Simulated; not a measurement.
# SbH2+ (singlet): correlated methods under varied settings at angle H2–Sb1–H3 = 87.3°

What do other methods and options give for SbH2+ (singlet) at this geometry, and how long do they take?

The runs use an electronic-structure code, Gaussian basis; the settings change from run to run.

12 further runs of the same task are left out: 10 that didn't finish, 2 set aside as unsound or not needed.

## Step 1: What is computed

The geometry derives from a PBE0/def2-TZVP stationary point (not a proven minimum). One angle is set to the value named; bond lengths are kept. No spin-orbit coupling is included. Elements past krypton take def2 core potentials.

3 atoms, charge 1, spin multiplicity 1.

Atoms are counted from 1 here; the program's logs count them from 0.

Bond lengths: Sb1–H2 1.709 Å, Sb1–H3 1.709 Å. Angles: H2–Sb1–H3 87.3°.

Geometry (Å):

```csv
atom,x (Å),y (Å),z (Å)
Sb1,0.00000,-0.02013,0.00000
H2,0.00000,1.21610,-1.17931
H3,0.00000,1.21611,1.17931
```

## Step 2: CISDT/def2-SVP

Contents of in.yaml:

```yaml
crystal:
  periodic: [false, false, false]
  atoms:
    - {symbol: Sb, position_ang: [0.000000, -0.020134, 0.000000]}
    - {symbol: H, position_ang: [0.000000, 1.216100, -1.179315]}
    - {symbol: H, position_ang: [0.000000, 1.216107, 1.179309]}
basis:
  gaussian: {orbitals: def2-SVP}
total_charge: 1
correlation: {active_space: {ras: {orbitals: [3, 0, 24], electrons: 6, max_holes: 3, max_particles: 3}, fixed_orbitals: true}}
scf: {lower_state_search: full}
```

Launch:

```console
> dft run in.yaml --threads 1 --pin off --events-out ev --progress --plain --max-ram 2393MiB
```

Output:

```text
Functional definition: HF
  name "HF"
  cite "Fock, Z. Phys. 61, 126 (1930) doi:10.1007/BF01340294"
  parent pbe
  exchange = exact_x
  correlation = 0
436 factors; integrals over basis functions are off by at most 5.5e-4 eV
mean field evaluation 1: about -6532.9810 eV, gradient 7.0e0 eV
mean field evaluation 2: about -6532.9852 eV, gradient 7.0e0 eV
mean field evaluation 4: about -6533.2138 eV, gradient 3.1e-1 eV
mean field evaluation 8: about -6533.2141 eV, gradient 1.9e-4 eV
mean field -6533.21413623 eV, -240.0911911348 hartree, gradient 2.0e-6 eV, S^2 0.000000; 0 other end points of the search recorded, 0 dependent functions left out
reference -6533.21413623 eV, -240.0911911348 hartree; 12, 12 occupied and 24, 24 virtual orbitals, 436 factors
state -6535.98928653 eV, -240.1931760273 hartree
Total energy: -6535.98928653 eV, -240.1931760273 hartree
```

It took 2.4 s on 1 thread of Intel Xeon at 2.50GHz, shared host.

From the report: 34,613 determinants.

## Step 3: MRCISD+Q(4,2)/def2-SVP

in.yaml: that of step 2 with these lines changed.

```diff
@@ -9,3 +9,3 @@
 total_charge: 1
-correlation: {active_space: {ras: {orbitals: [3, 0, 24], electrons: 6, max_holes: 3, max_particles: 3}, fixed_orbitals: true}}
-scf: {lower_state_search: full}
+correlation: {method: fic_mrcisd_q, electrons: outside_noble_gas, active_space: {window: {electrons: 4, orbitals: 2}}}
+accuracy: high
```

Same command.

Output, cut to the lines that bear on the results:

```text
Functional definition: HF
  name "HF"
  cite "Fock, Z. Phys. 61, 126 (1930) doi:10.1007/BF01340294"
  parent pbe
[...]
835 factors; integrals over basis functions are off by at most 2.8e-9 eV
[...]
mean field -6533.21417931 eV, -240.0911927181 hartree, gradient 2.1e-8 eV, S^2 0.000000; 0 other end points of the search recorded, 0 dependent functions left out; unrestricted orbitals would lower it
reference -6533.21417931 eV, -240.0911927181 hartree; 12, 12 occupied and 24, 24 virtual orbitals, 835 factors
state -6533.21417931 eV, -240.0911927181 hartree
contracted CI cycle   1: correlation 0.00000000 eV, 0.0000000000 hartree, residual 1.14e1 eV
contracted CI cycle   2: correlation -2.58568630 eV, -0.0950222189 hartree, residual 2.21e0 eV
contracted CI cycle   3: correlation -2.70695327 eV, -0.0994786977 hartree, residual 7.24e-1 eV
contracted CI cycle   4: correlation -2.71890023 eV, -0.0999177404 hartree, residual 2.32e-1 eV
[...]
contracted CI cycle   6: correlation -2.72028002 eV, -0.0999684467 hartree, residual 3.85e-2 eV
contracted CI cycle   7: correlation -2.72031547 eV, -0.0999697498 hartree, residual 1.52e-2 eV
contracted CI cycle   8: correlation -2.72032008 eV, -0.0999699190 hartree, residual 5.45e-3 eV
contracted CI cycle   9: correlation -2.72032061 eV, -0.0999699385 hartree, residual 1.53e-3 eV
contracted CI cycle  10: correlation -2.72032065 eV, -0.0999699401 hartree, residual 3.93e-4 eV
contracted CI cycle  11: correlation -2.72032066 eV, -0.0999699402 hartree, residual 9.99e-5 eV
contracted CI cycle  12: correlation -2.72032066 eV, -0.0999699402 hartree, residual 3.02e-5 eV
contracted CI cycle  13: correlation -2.72032066 eV, -0.0999699402 hartree, residual 8.76e-6 eV
contracted CI cycle  14: correlation -2.72032066 eV, -0.0999699402 hartree, residual 2.64e-6 eV
state -6533.21417931 eV, -240.0911927181 hartree; corrected -6536.14836883 eV, -240.1990221940 hartree
WARN: 2 active orbitals are nearly empty or full. The corrections depend on them more than the energy does, and are more stable in an active space without them
Total energy: -6536.14836883 eV, -240.1990221940 hartree
```

Run time: 4.7 s. Hardware: 1 thread of Intel Xeon at 2.50GHz, shared host.

From the report: 1 determinant; active occupations 2.00, 2.00. The report marks this result as in doubt.

## Step 4: CCSD(T) on RHF/def2-SVP

in.yaml: that of step 3 with these lines changed.

```diff
@@ -9,3 +9,4 @@
 total_charge: 1
-correlation: {method: fic_mrcisd_q, electrons: outside_noble_gas, active_space: {window: {electrons: 4, orbitals: 2}}}
-accuracy: high
+magnetization: {spin_polarized: false}
+correlation: {method: ccsd_t, electrons: all}
+scf: {lower_state_search: off}
```

Launched as before.

Output, cut to the lines that bear on the results:

```text
Functional definition: HF
  name "HF"
  cite "Fock, Z. Phys. 61, 126 (1930) doi:10.1007/BF01340294"
  parent pbe
[...]
436 factors; integrals over basis functions are off by at most 5.5e-4 eV
[...]
mean field -6533.21413623 eV, -240.0911911348 hartree, gradient 2.0e-6 eV, S^2 0.000000; 0 other end points of the search recorded, 0 dependent functions left out
reference -6533.21413623 eV, -240.0911911348 hartree; 12, 12 occupied and 24, 24 virtual orbitals, 436 factors
second order -3.10728295 eV of doubles, -0.00000000 eV of singles
cycle   1  -3.53944733 eV  change   -4.3e-1 eV  update   6.1e-2
[...]
cycle   8  -3.77306519 eV  change   -5.0e-6 eV  update   1.9e-5
perturbative correction -0.08274091 eV, -0.0030406725 hartree
Total energy: -6537.06994233 eV, -240.2328893955 hartree
Checks for a lower state left out: stability, starts, cluster_reference, orbital_swaps, neighbouring_geometries, increment
```

Wall time 2 s (1 thread of Intel Xeon at 2.50GHz, shared host).

From the report: correlation -3.8558 eV; T1 0.007; largest double amplitude 0.08.

## Step 5: CCSD(T) on UHF/def2-SVP

in.yaml: that of step 4 with these lines changed.

```diff
@@ -9,4 +9,5 @@
 total_charge: 1
-magnetization: {spin_polarized: false}
-correlation: {method: ccsd_t, electrons: all}
+magnetization: {spin_polarized: true, initial_magnetization: 0}
+correlation: {method: ccsd_t, electrons: valence}
+accuracy: high
 scf: {lower_state_search: off}
```

The command is unchanged.

Output, cut to the lines that bear on the results:

```text
Functional definition: HF
  name "HF"
  cite "Fock, Z. Phys. 61, 126 (1930) doi:10.1007/BF01340294"
  parent pbe
[...]
835 factors; integrals over basis functions are off by at most 2.8e-9 eV
[...]
mean field -6533.21417931 eV, -240.0911927181 hartree, gradient 2.3e-9 eV, S^2 0.000000; 0 other end points of the search recorded, 0 dependent functions left out
4 core orbitals not correlated: weight in the atoms' cores, before any rotation towards them, 1.000 or more for the frozen orbitals, at most 0.000 for the correlated occupied ones
reference -6533.21417931 eV, -240.0911927181 hartree; 8, 8 occupied and 24, 24 virtual orbitals, 835 factors
second order -2.70677848 eV of doubles, -0.00000000 eV of singles
cycle   1  -3.15932054 eV  change   -4.5e-1 eV  update   6.1e-2
[...]
cycle  18  -3.38912995 eV  change   -1.1e-9 eV  update  4.7e-10
perturbative correction -0.07225259 eV, -0.0026552336 hartree
Total energy: -6536.67556184 eV, -240.2183961799 hartree
Checks for a lower state left out: stability, starts, cluster_reference, orbital_swaps, neighbouring_geometries, increment
```

Run time: 7 s. Hardware: 1 thread of Intel Xeon at 2.50GHz, shared host.

From the report: ⟨S²⟩ of the determinant 0.000 (pure singlet: 0.00); correlation -3.4614 eV; T1 0.009; largest double amplitude 0.08.

## Step 6: HF/def2-SVP

in.yaml: that of step 5 with these lines changed.

```diff
@@ -9,5 +9,5 @@
 total_charge: 1
-magnetization: {spin_polarized: true, initial_magnetization: 0}
-correlation: {method: ccsd_t, electrons: valence}
+magnetization: {spin_polarized: false}
+hamiltonian: {xc: hf}
 accuracy: high
-scf: {lower_state_search: off}
+output: {orbitals: {seedname: orbitals}}
```

The command is unchanged.

Output:

```text
Functional definition: HF
  name "HF"
  cite "Fock, Z. Phys. 61, 126 (1930) doi:10.1007/BF01340294"
  parent pbe
  exchange = exact_x
  correlation = 0
835 factors; integrals over basis functions are off by at most 2.8e-9 eV
mean field evaluation 1: about -6532.9812 eV, gradient 7.0e0 eV
mean field evaluation 2: about -6532.9851 eV, gradient 7.0e0 eV
mean field evaluation 4: about -6533.2140 eV, gradient 3.1e-1 eV
mean field evaluation 8: about -6533.2142 eV, gradient 3.2e-4 eV
mean field -6533.21417931 eV, -240.0911927181 hartree, gradient 2.1e-8 eV, S^2 0.000000; 0 other end points of the search recorded, 0 dependent functions left out
reference -6533.21417931 eV, -240.0911927181 hartree; 12, 12 occupied and 24, 24 virtual orbitals, 835 factors
Total energy: -6533.21417931 eV, -240.0911927181 hartree
```

It took 2 s on 1 thread of Intel Xeon at 2.50GHz, shared host.

## Step 7: MP2 on RHF/def2-SVP

in.yaml: that of step 6 with these lines changed.

```diff
@@ -10,4 +10,3 @@
 magnetization: {spin_polarized: false}
-hamiltonian: {xc: hf}
-accuracy: high
-output: {orbitals: {seedname: orbitals}}
+correlation: {method: mp2, electrons: outside_noble_gas}
+output: {forces: true}
```

The command is unchanged.

Output, cut to the lines that bear on the results:

```text
Functional definition: HF
  name "HF"
  cite "Fock, Z. Phys. 61, 126 (1930) doi:10.1007/BF01340294"
  parent pbe
[...]
436 factors; integrals over basis functions are off by at most 5.5e-4 eV
[...]
mean field -6533.21413623 eV, -240.0911911348 hartree, gradient 2.0e-6 eV, S^2 0.000000; 0 other end points of the search recorded, 0 dependent functions left out; unrestricted orbitals would lower it
9 core orbitals not correlated: weight in the atoms' cores, before any rotation towards them, 0.999 or more for the frozen orbitals, at most 0.000 for the correlated occupied ones
reference -6533.21413623 eV, -240.0911911348 hartree; 3, 3 occupied and 24, 24 virtual orbitals, 436 factors
second order -2.14432435 eV of doubles, -0.00000000 eV of singles
[...]
Total energy: -6535.35846058 eV, -240.1699936012 hartree
Atom 0 at     0.000000    -0.020134     0.000000 Å, force    -0.000000     0.309231    -0.000001 eV/Å
Atom 1 at     0.000000     1.216100    -1.179315 Å, force    -0.000000    -0.154616    -0.084195 eV/Å
Atom 2 at     0.000000     1.216107     1.179309 Å, force     0.000000    -0.154616     0.084196 eV/Å
Dipole moment:     0.000000     0.082130    -0.000000 e Å
```

It took 2.5 s on 1 thread of Intel Xeon at 2.50GHz, shared host.

## Step 8: MP2 on UHF/def2-SVPD

Contents of in.yaml:

```yaml
crystal:
  periodic: [false, false, false]
  atoms:
    - {symbol: Sb, position_ang: [0.000000, -0.020134, 0.000000]}
    - {symbol: H, position_ang: [0.000000, 1.216100, -1.179315]}
    - {symbol: H, position_ang: [0.000000, 1.216107, 1.179309]}
basis:
  gaussian: {orbitals: def2-SVPD}
total_charge: 1
magnetization: {spin_polarized: true, initial_magnetization: 0}
correlation: {method: mp2, electrons: all}
```

The command is unchanged.

Output:

```text
Functional definition: HF
  name "HF"
  cite "Fock, Z. Phys. 61, 126 (1930) doi:10.1007/BF01340294"
  parent pbe
  exchange = exact_x
  correlation = 0
573 factors; integrals over basis functions are off by at most 3.7e-4 eV
mean field evaluation 1: about -6532.9782 eV, gradient 5.0e0 eV
mean field evaluation 2: about -6532.9882 eV, gradient 5.1e0 eV
mean field evaluation 4: about -6533.2372 eV, gradient 2.4e-1 eV
mean field evaluation 8: about -6533.2382 eV, gradient 1.4e-6 eV
mean field evaluation 16: about -6533.2400 eV, gradient 8.5e-2 eV
mean field evaluation 32: about -6533.2382 eV, gradient 1.7e-6 eV
mean field -6533.24022303 eV, -240.0921498070 hartree, gradient 1.5e-6 eV, S^2 0.064546; 4 other end points of the search recorded, 0 dependent functions left out
reference -6533.24022303 eV, -240.0921498070 hartree; 12, 12 occupied and 36, 36 virtual orbitals, 573 factors
second order -3.25136089 eV of doubles, -0.00000000 eV of singles
Total energy: -6536.49158392 eV, -240.2116351160 hartree
```

Wall time 4.5 s (1 thread of Intel Xeon at 2.50GHz, shared host).

From the report: ⟨S²⟩ of the determinant 0.065 (pure singlet: 0.00).

## Step 9: NEVPT2(4,6)/def2-SVP

Contents of in.yaml:

```yaml
crystal:
  periodic: [false, false, false]
  atoms:
    - {symbol: Sb, position_ang: [0.000000, -0.020134, 0.000000]}
    - {symbol: H, position_ang: [0.000000, 1.216100, -1.179315]}
    - {symbol: H, position_ang: [0.000000, 1.216107, 1.179309]}
basis:
  gaussian: {orbitals: def2-SVP}
total_charge: 1
correlation: {method: sc_nevpt2, electrons: outside_noble_gas, active_space: {window: {electrons: 4, orbitals: 6}}}
scf: {lower_state_search: off}
```

Launched as before.

Output, cut to the lines that bear on the results:

```text
Functional definition: HF
  name "HF"
  cite "Fock, Z. Phys. 61, 126 (1930) doi:10.1007/BF01340294"
  parent pbe
[...]
436 factors; integrals over basis functions are off by at most 5.5e-4 eV
[...]
mean field -6533.21413623 eV, -240.0911911348 hartree, gradient 2.0e-6 eV, S^2 0.000000; 0 other end points of the search recorded, 0 dependent functions left out
reference -6533.21413623 eV, -240.0911911348 hartree; 12, 12 occupied and 24, 24 virtual orbitals, 436 factors
state -6534.45574589 eV, -240.1368194483 hartree
state -6534.45574589 eV, -240.1368194483 hartree; corrected -6535.65069886 eV, -240.1807331598 hartree
Total energy: -6535.65069886 eV, -240.1807331598 hartree
Checks for a lower state left out: stability, starts, cluster_reference, orbital_swaps, neighbouring_geometries, increment
```

Wall time 3.2 s (1 thread of Intel Xeon at 2.50GHz, shared host).

From the report: 125 determinants; active occupations 1.97, 1.93, 0.05, 0.04, 0.01, 0.01.

## Step 10: BCCD/def2-TZVP

Contents of in.yaml:

```yaml
crystal:
  periodic: [false, false, false]
  atoms:
    - {symbol: Sb, position_ang: [0.000000, -0.020134, 0.000000]}
    - {symbol: H, position_ang: [0.000000, 1.216100, -1.179315]}
    - {symbol: H, position_ang: [0.000000, 1.216107, 1.179309]}
basis:
  gaussian: {orbitals: def2-TZVP}
total_charge: 1
magnetization: {spin_polarized: true, initial_magnetization: 0}
hamiltonian: {xc: {name: PBE}}
correlation: {method: bccd, electrons: outside_noble_gas}
scf: {lower_state_search: full}
```

Same command.

Output, cut to the lines that bear on the results:

```text
Functional definition: PBE
  name "PBE"
  cite "Perdew, Burke & Ernzerhof, Phys. Rev. Lett. 77, 3865 (1996) doi:10.1103/PhysRevLett.77.3865"
  parent pbe
[...]
567 factors; integrals over basis functions are off by at most 7.3e-4 eV
[...]
mean field -6560.33902155 eV, -241.0880122844 hartree, gradient 5.7e-7 eV, S^2 0.000000; 2 other end points of the search recorded, 0 dependent functions left out
9 core orbitals not correlated: weight in the atoms' cores, before any rotation towards them, 0.999 or more for the frozen orbitals, at most 0.000 for the correlated occupied ones
reference -6532.99082653 eV, -240.0829846546 hartree; 3, 3 occupied and 50, 50 virtual orbitals, 567 factors
second order -2.73247546 eV of doubles, -0.25829252 eV of singles
cycle   1  -3.39598543 eV  change   -4.1e-1 eV  update   5.4e-2
[...]
cycle   9  -3.58167905 eV  change    2.8e-6 eV  update   5.9e-6
Total energy: -6536.57250558 eV, -240.2146089319 hartree
```

It took 8.5 s on 1 thread of Intel Xeon at 2.50GHz, shared host.

From the report: ⟨S²⟩ of the determinant 0.000 (pure singlet: 0.00); correlation -3.5817 eV; largest double amplitude 0.08.

## Step 11: All runs side by side

Where basis and cores are those of an earlier FCI/def2-SVP run (-6536.1091 eV), and the state is the same kind, the miss against it is given. † marks a result that the program doubts.

| level | correlated | functions | energy (eV) | from FCI (meV) | time |
| --- | --- | --- | --- | --- | --- |
| CISDT/def2-SVP | outside noble gas | 36 | -6535.9893 | 119.8 | 2.4 s |
| MRCISD+Q(4,2)/def2-SVP † | outside noble gas | 36 | -6536.1484 | -39.3 | 4.7 s |
| CCSD(T) on RHF/def2-SVP | all | 36 | -6537.0699 |  | 2 s |
| CCSD(T) on UHF/def2-SVP | valence | 36 | -6536.6756 |  | 7 s |
| HF/def2-SVP |  | 36 | -6533.2142 | 2894.9 | 2 s |
| MP2 on RHF/def2-SVP | outside noble gas | 36 | -6535.3585 | 750.6 | 2.5 s |
| MP2 on UHF/def2-SVPD | all | 48 | -6536.4916 |  | 4.5 s |
| NEVPT2(4,6)/def2-SVP | outside noble gas | 36 | -6535.6507 | 458.4 | 3.2 s |
| BCCD/def2-TZVP (on PBE orbitals) | outside noble gas | 62 | -6536.5725 |  | 8.5 s |

## Step 12: Outcome

| quantity | value |
| --- | --- |
| runs | 9 |
| quickest | CCSD(T) on RHF/def2-SVP, 2 s |
| slowest | BCCD/def2-TZVP (on PBE orbitals), 8.5 s |

What this shows: Total energies in different bases, with other cores or another treatment of relativity can't be set against each other. BCCD/def2-TZVP (on PBE orbitals) took 4 times as long as CCSD(T) on RHF/def2-SVP; the jobs differ in more than the method. Among the correlated runs with a miss given, it spans -39 to +751 meV. Hartree-Fock, CASSCF and CASCI lack dynamic correlation by design.
